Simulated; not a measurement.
**Fe in [Ar] 3d6 4s2: an all-electron calculation**

Wanted: eigenvalues, radial structure and energy terms of neutral iron.

Program: a radial shooting solver on a logarithmic mesh, Libxc functionals. Level of theory: scalar-relativistic Kohn-Sham, exchange-only LDA, spin-polarised, spherical densities, finite nucleus; open shells are filled with parallel spins first. These are calculated values, not measurements, unless marked.

## Step 1: The atom as given

| Property | Result |
| --- | --- |
| element | iron (Z = 26) |
| charge | 0 |
| electrons | 26 |
| configuration | [Ar] 3d6 4s2 |
| nuclear rms radius | 3.7377 fm |

The outer shells:

Fe
```
[Ar] core
3d [↑↓][↑ ][↑ ][↑ ][↑ ]
4s [↑↓]
```

## Step 2: The calculation

Settings of this run:

```text
Z 26
configuration [Ar] 3d6 4s2 4p0 5s0 4d0 4f0
relativity scalar-relativistic
functional lda,
spin polarised
nucleus finite rms 3.7377 fm
c 137.035999084
```

Run with:

```sh
$ python run_ks.py task.json out
```

This one command runs every case of the session in turn.

**Question.** What will this run give?

**Answer**, as computed:

```
                        quantity                     value
                    total energy       -1268.13670 hartree
exchange-correlation share of it                    4.03 %
                            −T/E                    1.0127
          highest occupied level        3d down, -3.965 eV
    most extended occupied level  4s down, <r> = 3.21 bohr
 radius at density 0.001 e/bohr³                 4.50 bohr
    maxima of the radial density                         3
         ionisation energy, NIST           7.902 (exp.) eV
```

**Reading.** 4 principal shells are occupied and 3 maxima appear in the radial density; where shells overlap, one shows as a shoulder or not at all. −T/E is 1.013: with relativity the kinetic term as defined here no longer equals −E. The top level binds by 3.965 eV, 50 % of the NIST ionisation energy of 7.902 eV; the potential of a semilocal functional falls off too fast, so its top eigenvalue is too shallow. Open shells are spherical and high-spin; term and fine-structure splittings are not resolved.

**Sources of the measured values.**

From NIST: ionisation energy of Fe 7.90247 eV.

Timing: the run behind this took 0.24 s (wall time) on one thread of Arm Neoverse N1. The host was shared with other jobs.
